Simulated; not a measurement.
# GeH₃ (doublet): PBE, BLYP, r2SCAN, B97M-V, PBE0, B3LYP, wB97M-V, B2PLYP over vertical spin and charge gaps, def2-QZVPP

Aim: run GeH₃ (doublet) with these functionals over vertical spin and charge gaps, and hold them against the top wave-function level at the same points.

Method: def2-QZVPP, all electrons in the functionals, frozen cores in the correlation of double hybrids and RPA; program: unnamed code, Gaussian basis.

Plan: PBE, BLYP, r2SCAN, B97M-V, PBE0, B3LYP, wB97M-V, B2PLYP, at charge 0, doublet; charge 0, quartet; charge 1, singlet; charge 1, triplet.

8 further runs of the same task are left out: 8 set aside as unsound or not needed.

## (1) The system

The geometry is a PBE0/def2-TZVP stationary point (not a proven minimum). No spin-orbit coupling is included. The filled d shell of Ge may be among the frozen orbitals whatever the setting's name suggests; the logs give the count.

4 atoms, charge 0, spin multiplicity 2.

Atoms are counted from 1 here; the program's logs count them from 0.

Bond lengths: Ge1–H2 1.539 Å, Ge1–H3 1.539 Å, Ge1–H4 1.539 Å. Angles: H2–Ge1–H3 111.2°, H2–Ge1–H4 111.2°, H3–Ge1–H4 111.2°.

No dispersion term is added; B97M-V, wB97M-V hold VV10 nonlocal correlation. B3LYP takes the VWN-RPA correlation.

The geometry shown and the zero of energy belong to the point charge 0, doublet. The yardstick, RCCSD(T), and other wave-function levels (R restricted, U unrestricted, valence and pair active spaces) come from earlier runs.

## (2) PBE, charge 0, doublet

File in.yaml:

```yaml
crystal:
  periodic: [false, false, false]
  atoms:
    - {symbol: Ge, position_ang: [0.000034, -0.000003, -0.018730]}
    - {symbol: H, position_ang: [1.465006, 0.016889, 0.452573]}
    - {symbol: H, position_ang: [-0.748285, 1.261093, 0.448403]}
    - {symbol: H, position_ang: [-0.719150, -1.277779, 0.448837]}
basis:
  gaussian: {orbitals: "def2-QZVPP.json"}
magnetization: {spin_polarized: true, initial_magnetization: 1}
hamiltonian: {xc: {name: PBE}}
output: {orbitals: {seedname: orbitals}}
```

On the command line:

```
$ dft run in.yaml --threads 2 --pin off --events-out ev --progress --plain --max-ram 16896MiB --backend cuda --devices 0, --max-vram 18GiB
```

What it wrote (excerpt; [...] marks lines left out):

```text
Functional definition: PBE
  name "PBE"
  cite "Perdew, Burke & Ernzerhof, Phys. Rev. Lett. 77, 3865 (1996) doi:10.1103/PhysRevLett.77.3865"
  parent pbe
[...]
699 factors; their error is unknown
[...]
mean field -56558.04846498 eV, -2078.4699446658 hartree, gradient 7.4e-6 eV, S^2 0.751930; 0 other end points of the search recorded, 0 dependent functions left out
reference -56558.04850693 eV, -2078.4699462075 hartree; 18, 17 occupied and 161, 162 virtual orbitals, 699 factors
Total energy: -56558.04850693 eV, -2078.4699462075 hartree
```

It took 1.9 s on 1 × H100 (card shared with other runs) with 2 threads of AMD EPYC 7R13, shared host; peak host memory 0.76 GiB.

From the report: ⟨S²⟩ of the determinant 0.752 (pure doublet: 0.75).

## (3) PBE, charge 0, quartet

in.yaml, as its differences from that of step 2:

```diff
@@ -9,3 +9,3 @@
   gaussian: {orbitals: "def2-QZVPP.json"}
-magnetization: {spin_polarized: true, initial_magnetization: 1}
+magnetization: {spin_polarized: true, initial_magnetization: 3}
 hamiltonian: {xc: {name: PBE}}
```

Launched as before.

What it wrote (excerpt; [...] marks lines left out):

```text
Functional definition: PBE
  name "PBE"
  cite "Perdew, Burke & Ernzerhof, Phys. Rev. Lett. 77, 3865 (1996) doi:10.1103/PhysRevLett.77.3865"
  parent pbe
[...]
699 factors; their error is unknown
[...]
mean field -56550.44561142 eV, -2078.1905449510 hartree, gradient 4.7e-6 eV, S^2 3.753167; 13 other end points of the search recorded, 0 dependent functions left out
reference -56550.44565227 eV, -2078.1905464520 hartree; 19, 16 occupied and 160, 163 virtual orbitals, 699 factors
Total energy: -56550.44565227 eV, -2078.1905464520 hartree
```

Run time: 19 s. Hardware: 1 × H100 (card shared with other runs) with 2 threads of AMD EPYC 7R13, shared host; peak host memory 0.8 GiB.

From the report: ⟨S²⟩ of the determinant 3.753 (pure quartet: 3.75).

From charge 0, doublet: +175.3 kcal/mol.

## (4) PBE, charge 1, singlet

in.yaml, as its differences from that of step 3:

```diff
@@ -9,3 +9,3 @@
   gaussian: {orbitals: "def2-QZVPP.json"}
-magnetization: {spin_polarized: true, initial_magnetization: 3}
+total_charge: 1
 hamiltonian: {xc: {name: PBE}}
```

The command is unchanged.

What it wrote (excerpt; [...] marks lines left out):

```text
Functional definition: PBE
  name "PBE"
  cite "Perdew, Burke & Ernzerhof, Phys. Rev. Lett. 77, 3865 (1996) doi:10.1103/PhysRevLett.77.3865"
  parent pbe
[...]
699 factors; their error is unknown
[...]
mean field -56549.33689189 eV, -2078.1498002598 hartree, gradient 9.6e-6 eV, S^2 0.000000; 0 other end points of the search recorded, 0 dependent functions left out
reference -56549.33693210 eV, -2078.1498017374 hartree; 17, 17 occupied and 162, 162 virtual orbitals, 699 factors
Total energy: -56549.33693210 eV, -2078.1498017374 hartree
```

Run time: 1.9 s. Hardware: 1 × H100 (card shared with other runs) with 2 threads of AMD EPYC 7R13, shared host; peak host memory 0.75 GiB.

From charge 0, doublet: +200.9 kcal/mol.

## (5) PBE, charge 1, triplet

in.yaml, as its differences from that of step 4:

```diff
@@ -10,2 +10,3 @@
 total_charge: 1
+magnetization: {spin_polarized: true, initial_magnetization: 2}
 hamiltonian: {xc: {name: PBE}}
```

Launched as before.

What it wrote (excerpt; [...] marks lines left out):

```text
Functional definition: PBE
  name "PBE"
  cite "Perdew, Burke & Ernzerhof, Phys. Rev. Lett. 77, 3865 (1996) doi:10.1103/PhysRevLett.77.3865"
  parent pbe
[...]
699 factors; their error is unknown
[...]
mean field -56545.97892239 eV, -2078.0263971567 hartree, gradient 5.8e-6 eV, S^2 2.003688; 5 other end points of the search recorded, 0 dependent functions left out
reference -56545.97896635 eV, -2078.0263987721 hartree; 18, 16 occupied and 161, 163 virtual orbitals, 699 factors
Total energy: -56545.97896635 eV, -2078.0263987721 hartree
```

It took 4.4 s on 1 × H100 (card shared with other runs) with 2 threads of AMD EPYC 7R13, shared host; peak host memory 0.78 GiB.

From the report: ⟨S²⟩ of the determinant 2.004 (pure triplet: 2.00).

From charge 0, doublet: +278.3 kcal/mol.

## (6) BLYP, charge 0, doublet

in.yaml, as its differences from that of step 5:

```diff
@@ -9,5 +9,3 @@
   gaussian: {orbitals: "def2-QZVPP.json"}
-total_charge: 1
-magnetization: {spin_polarized: true, initial_magnetization: 2}
-hamiltonian: {xc: {name: PBE}}
-output: {orbitals: {seedname: orbitals}}
+magnetization: {spin_polarized: true, initial_magnetization: 1}
+hamiltonian: {xc: {name: BLYP}}
```

Same command.

What it wrote (excerpt; [...] marks lines left out):

```text
Functional definition: BLYP
  name "BLYP"
  cite "Becke, Phys. Rev. A 38, 3098 (1988) doi:10.1103/PhysRevA.38.3098"
  cite "Lee, Yang & Parr, Phys. Rev. B 37, 785 (1988) doi:10.1103/PhysRevB.37.785"
[...]
699 factors; their error is unknown
[...]
mean field -56568.27427297 eV, -2078.8457361783 hartree, gradient 6.9e-6 eV, S^2 0.751135; 0 other end points of the search recorded, 0 dependent functions left out
reference -56568.27457329 eV, -2078.8457472147 hartree; 18, 17 occupied and 161, 162 virtual orbitals, 699 factors
Total energy: -56568.27457329 eV, -2078.8457472147 hartree
```

It took 2.4 s on 1 × H100 (card shared with other runs) with 2 threads of AMD EPYC 7R13, shared host; peak host memory 0.76 GiB.

From the report: ⟨S²⟩ of the determinant 0.751 (pure doublet: 0.75).

## (7) BLYP, charge 0, quartet

in.yaml, as its differences from that of step 6:

```diff
@@ -9,3 +9,3 @@
   gaussian: {orbitals: "def2-QZVPP.json"}
-magnetization: {spin_polarized: true, initial_magnetization: 1}
+magnetization: {spin_polarized: true, initial_magnetization: 3}
 hamiltonian: {xc: {name: BLYP}}
```

Same command.

What it wrote (excerpt; [...] marks lines left out):

```text
Functional definition: BLYP
  name "BLYP"
  cite "Becke, Phys. Rev. A 38, 3098 (1988) doi:10.1103/PhysRevA.38.3098"
  cite "Lee, Yang & Parr, Phys. Rev. B 37, 785 (1988) doi:10.1103/PhysRevB.37.785"
[...]
699 factors; their error is unknown
[...]
mean field -56560.58719587 eV, -2078.5632413052 hartree, gradient 7.2e-6 eV, S^2 3.753431; 13 other end points of the search recorded, 0 dependent functions left out
reference -56560.58747932 eV, -2078.5632517220 hartree; 19, 16 occupied and 160, 163 virtual orbitals, 699 factors
Total energy: -56560.58747932 eV, -2078.5632517220 hartree
```

Run time: 22 s. Hardware: 1 × H100 (card shared with other runs) with 2 threads of AMD EPYC 7R13, shared host; peak host memory 0.78 GiB.

From the report: ⟨S²⟩ of the determinant 3.753 (pure quartet: 3.75).

From charge 0, doublet: +177.3 kcal/mol.

## (8) BLYP, charge 1, singlet

in.yaml, as its differences from that of step 7:

```diff
@@ -9,3 +9,3 @@
   gaussian: {orbitals: "def2-QZVPP.json"}
-magnetization: {spin_polarized: true, initial_magnetization: 3}
+total_charge: 1
 hamiltonian: {xc: {name: BLYP}}
```

The command is unchanged.

What it wrote (excerpt; [...] marks lines left out):

```text
Functional definition: BLYP
  name "BLYP"
  cite "Becke, Phys. Rev. A 38, 3098 (1988) doi:10.1103/PhysRevA.38.3098"
  cite "Lee, Yang & Parr, Phys. Rev. B 37, 785 (1988) doi:10.1103/PhysRevB.37.785"
[...]
699 factors; their error is unknown
[...]
mean field -56559.68648646 eV, -2078.5301408451 hartree, gradient 1.0e-5 eV, S^2 0.000000; 0 other end points of the search recorded, 0 dependent functions left out
reference -56559.68677252 eV, -2078.5301513574 hartree; 17, 17 occupied and 162, 162 virtual orbitals, 699 factors
Total energy: -56559.68677252 eV, -2078.5301513574 hartree
```

Wall time 1.5 s (1 × H100 (card shared with other runs) with 2 threads of AMD EPYC 7R13, shared host); peak host memory 0.75 GiB.

From charge 0, doublet: +198.0 kcal/mol.

## (9) BLYP, charge 1, triplet

in.yaml, as its differences from that of step 8:

```diff
@@ -10,2 +10,3 @@
 total_charge: 1
+magnetization: {spin_polarized: true, initial_magnetization: 2}
 hamiltonian: {xc: {name: BLYP}}
```

Same command.

What it wrote (excerpt; [...] marks lines left out):

```text
Functional definition: BLYP
  name "BLYP"
  cite "Becke, Phys. Rev. A 38, 3098 (1988) doi:10.1103/PhysRevA.38.3098"
  cite "Lee, Yang & Parr, Phys. Rev. B 37, 785 (1988) doi:10.1103/PhysRevB.37.785"
[...]
699 factors; their error is unknown
[...]
mean field -56556.26470783 eV, -2078.4043927995 hartree, gradient 3.2e-6 eV, S^2 2.003762; 5 other end points of the search recorded, 0 dependent functions left out
reference -56556.26499202 eV, -2078.4044032433 hartree; 18, 16 occupied and 161, 163 virtual orbitals, 699 factors
Total energy: -56556.26499202 eV, -2078.4044032433 hartree
```

Run time: 9 s. Hardware: 1 × H100 (card shared with other runs) with 2 threads of AMD EPYC 7R13, shared host; peak host memory 0.77 GiB.

From the report: ⟨S²⟩ of the determinant 2.004 (pure triplet: 2.00).

From charge 0, doublet: +276.9 kcal/mol.

## (10) r2SCAN, charge 0, doublet

in.yaml, as its differences from that of step 9:

```diff
@@ -9,4 +9,3 @@
   gaussian: {orbitals: "def2-QZVPP.json"}
-total_charge: 1
-magnetization: {spin_polarized: true, initial_magnetization: 2}
-hamiltonian: {xc: {name: BLYP}}
+magnetization: {spin_polarized: true, initial_magnetization: 1}
+hamiltonian: {xc: {name: r2SCAN}}
```

Same command.

What it wrote (excerpt; [...] marks lines left out):

```text
Functional definition: r2SCAN
  name "r2SCAN"
  cite "Furness, Kaplan, Ning, Perdew & Sun, J. Phys. Chem. Lett. 11, 8208 (2020) doi:10.1021/acs.jpclett.0c02405"
  cite "Furness, Kaplan, Ning, Perdew & Sun, J. Phys. Chem. Lett. 11, 9248 (2020) doi:10.1021/acs.jpclett.0c03077"
  parent r2scan
[...]
699 factors; their error is unknown
[...]
mean field -56566.53479057 eV, -2078.7818113789 hartree, gradient 1.7e-5 eV, S^2 0.754001; 0 other end points of the search recorded, 0 dependent functions left out
reference -56566.53480712 eV, -2078.7818119874 hartree; 18, 17 occupied and 161, 162 virtual orbitals, 699 factors
Total energy: -56566.53480712 eV, -2078.7818119874 hartree
```

It took 2.2 s on 1 × H100 (card shared with other runs) with 2 threads of AMD EPYC 7R13, shared host; peak host memory 0.78 GiB.

From the report: ⟨S²⟩ of the determinant 0.754 (pure doublet: 0.75).

## (11) r2SCAN, charge 0, quartet

in.yaml, as its differences from that of step 10:

```diff
@@ -9,3 +9,3 @@
   gaussian: {orbitals: "def2-QZVPP.json"}
-magnetization: {spin_polarized: true, initial_magnetization: 1}
+magnetization: {spin_polarized: true, initial_magnetization: 3}
 hamiltonian: {xc: {name: r2SCAN}}
```

The command is unchanged.

What it wrote (excerpt; [...] marks lines left out):

```text
Functional definition: r2SCAN
  name "r2SCAN"
  cite "Furness, Kaplan, Ning, Perdew & Sun, J. Phys. Chem. Lett. 11, 8208 (2020) doi:10.1021/acs.jpclett.0c02405"
  cite "Furness, Kaplan, Ning, Perdew & Sun, J. Phys. Chem. Lett. 11, 9248 (2020) doi:10.1021/acs.jpclett.0c03077"
  parent r2scan
[...]
699 factors; their error is unknown
[...]
mean field -56558.75803993 eV, -2078.4960210641 hartree, gradient 1.5e-5 eV, S^2 3.756608; 11 other end points of the search recorded, 0 dependent functions left out
reference -56558.75805568 eV, -2078.4960216431 hartree; 19, 16 occupied and 160, 163 virtual orbitals, 699 factors
Total energy: -56558.75805568 eV, -2078.4960216431 hartree
```

It took 19 s on 1 × H100 (card shared with other runs) with 2 threads of AMD EPYC 7R13, shared host; peak host memory 0.82 GiB.

From the report: ⟨S²⟩ of the determinant 3.757 (pure quartet: 3.75).

From charge 0, doublet: +179.3 kcal/mol.

## (12) r2SCAN, charge 1, singlet

in.yaml, as its differences from that of step 11:

```diff
@@ -9,3 +9,3 @@
   gaussian: {orbitals: "def2-QZVPP.json"}
-magnetization: {spin_polarized: true, initial_magnetization: 3}
+total_charge: 1
 hamiltonian: {xc: {name: r2SCAN}}
```

Launched as before.

What it wrote (excerpt; [...] marks lines left out):

```text
Functional definition: r2SCAN
  name "r2SCAN"
  cite "Furness, Kaplan, Ning, Perdew & Sun, J. Phys. Chem. Lett. 11, 8208 (2020) doi:10.1021/acs.jpclett.0c02405"
  cite "Furness, Kaplan, Ning, Perdew & Sun, J. Phys. Chem. Lett. 11, 9248 (2020) doi:10.1021/acs.jpclett.0c03077"
  parent r2scan
[...]
699 factors; their error is unknown
[...]
mean field -56557.62311802 eV, -2078.4543134535 hartree, gradient 1.7e-5 eV, S^2 0.000000; 0 other end points of the search recorded, 0 dependent functions left out
reference -56557.62313055 eV, -2078.4543139140 hartree; 17, 17 occupied and 162, 162 virtual orbitals, 699 factors
Total energy: -56557.62313055 eV, -2078.4543139140 hartree
```

Wall time 1.5 s (1 × H100 (card shared with other runs) with 2 threads of AMD EPYC 7R13, shared host); peak host memory 0.76 GiB.

From charge 0, doublet: +205.5 kcal/mol.

## (13) r2SCAN, charge 1, triplet

in.yaml, as its differences from that of step 12:

```diff
@@ -10,2 +10,3 @@
 total_charge: 1
+magnetization: {spin_polarized: true, initial_magnetization: 2}
 hamiltonian: {xc: {name: r2SCAN}}
```

Launched as before.

What it wrote (excerpt; [...] marks lines left out):

```text
Functional definition: r2SCAN
  name "r2SCAN"
  cite "Furness, Kaplan, Ning, Perdew & Sun, J. Phys. Chem. Lett. 11, 8208 (2020) doi:10.1021/acs.jpclett.0c02405"
  cite "Furness, Kaplan, Ning, Perdew & Sun, J. Phys. Chem. Lett. 11, 9248 (2020) doi:10.1021/acs.jpclett.0c03077"
  parent r2scan
[...]
699 factors; their error is unknown
[...]
mean field -56554.36017211 eV, -2078.3344024031 hartree, gradient 7.1e-6 eV, S^2 2.008099; 5 other end points of the search recorded, 0 dependent functions left out
reference -56554.36018842 eV, -2078.3344030022 hartree; 18, 16 occupied and 161, 163 virtual orbitals, 699 factors
Total energy: -56554.36018842 eV, -2078.3344030022 hartree
```

It took 12 s on 1 × H100 (card shared with other runs) with 2 threads of AMD EPYC 7R13, shared host; peak host memory 0.8 GiB.

From the report: ⟨S²⟩ of the determinant 2.008 (pure triplet: 2.00).

From charge 0, doublet: +280.8 kcal/mol.

(Continued in part 2 of 3.)
